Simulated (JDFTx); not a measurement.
## HfB: single point with PBE

Crystal: HfB.

```xyz
2
Lattice="0.0000 2.3100 2.3100 2.3100 0.0000 2.3100 2.3100 2.3100 0.0000" Properties=species:S:1:pos:R:3 pbc="T T T"
Hf    2.3100    2.3100    2.3100
B     0.0000    0.0000    0.0000
```

* Program: JDFTx 1.7.0 (patched build)
* Task: single point
* Functional: PBE
* Potentials or basis: PseudoDojo-SR-PBE-0.5-standard
* Cutoff: 1034 eV
* Density cutoff: 4136 eV
* k mesh: 10 × 10 × 10
* Occupations: fermi-dirac, width 0.05 eV
* Spin: no spin polarisation
* Bands: 13
* Density cutoff over wavefunction cutoff: 4
* Max SCF steps: 100
* SCF threshold on the energy: 1e-08 Ha
* Solver of the electrons: scf
* Further solve for the empty bands: yes

```json
{
  "Pressure": "30.7 GPa",
  "Band gap on the k mesh": "none (metal or under the smearing width)",
  "Loewdin charges": "Hf +0.54; B -0.52 e"
}
```

Levels at points of the mesh, in eV from the Fermi level:
| k point | band 5 | band 6 | band 7 | band 8 | band 9 | band 10 |
| --- | --- | --- | --- | --- | --- | --- |
| (0.00, 0.00, 0.00) | -9.55 | 2.23 | 2.23 | 2.23 | 3.99 | 3.99 |
| (0.00, 0.00, 0.50) | -5.00 | -4.04 | -1.37 | -1.37 | 6.57 | 6.57 |
| (0.00, 0.50, 0.50) | -6.73 | -1.07 | -0.90 | 2.39 | 2.39 | 6.28 |

Run time: 43 s on 1 thread of Arm Neoverse V2 (shared host), peak memory 0.1 GiB.

Caveat: the pressure on the cell as given is tens of GPa. Spin-orbit coupling is left out, which matters for the levels of Hf.
